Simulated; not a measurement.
# YSc: the cost of one run

Program: an electronic-structure code. These are calculated values, not measurements.

### 1 The system as given

The structure is hexagonal, space group P-6m2 (No. 187). Conventional cell: a = 3.520 Å, b = 3.520 Å, c = 5.404 Å, α = 90.00°, β = 90.00°, γ = 120.00°. Y (site symmetry -6m2) is surrounded by 6 Sc at 3.38 Å and 6 Y at 3.52 Å. Sc (site symmetry -6m2) has 6 Y at 3.38 Å and 6 Sc at 3.52 Å as nearest neighbours.

As a file:

```xyz
2
Lattice="3.5202 0.0000 0.0000 -1.7601 3.0486 0.0000 0.0000 0.0000 5.4041" Properties=species:S:1:pos:R:3 pbc="T T T"
Y     0.0000    0.0000    0.0000
Sc    0.0000    2.0324    2.7021
```

The structure comes from the Materials Project (structure only).

### 2 Functional and cell changed: r2SCAN

Against the listed cell: strain xx, yy, zz, yz, xz, xy = +3.0, +3.0, +3.0, +0.0, +0.0, +0.0 %.

input.yaml reads:

```yaml
crystal:
  lattice:
    - [3.6271788706, 0.0, 0.0]
    - [-1.8135894353, 3.141229046, 0.0]
    - [0.0, 0.0, 5.5684013531]
  atoms:
    - { symbol: "Y", position: [0.0, 0.0, 0.0] }
    - { symbol: Sc, position: [0.33333333, 0.66666667, 0.5] }
basis:
  ecutwfc: 500
kpoints:
  mp_grid: { grid: [15, 15, 8] }
hamiltonian:
  xc: r2scan
scf:
  occupations: { method: gaussian, width: 0.1 }
output:
  forces: true
  stress: true
  eigenvalues: true
```

Q: Estimate wall time and peak memory on 1 thread of an x86-64 CPU, shared host.

About 19 s, with a peak of 0.64 GiB.
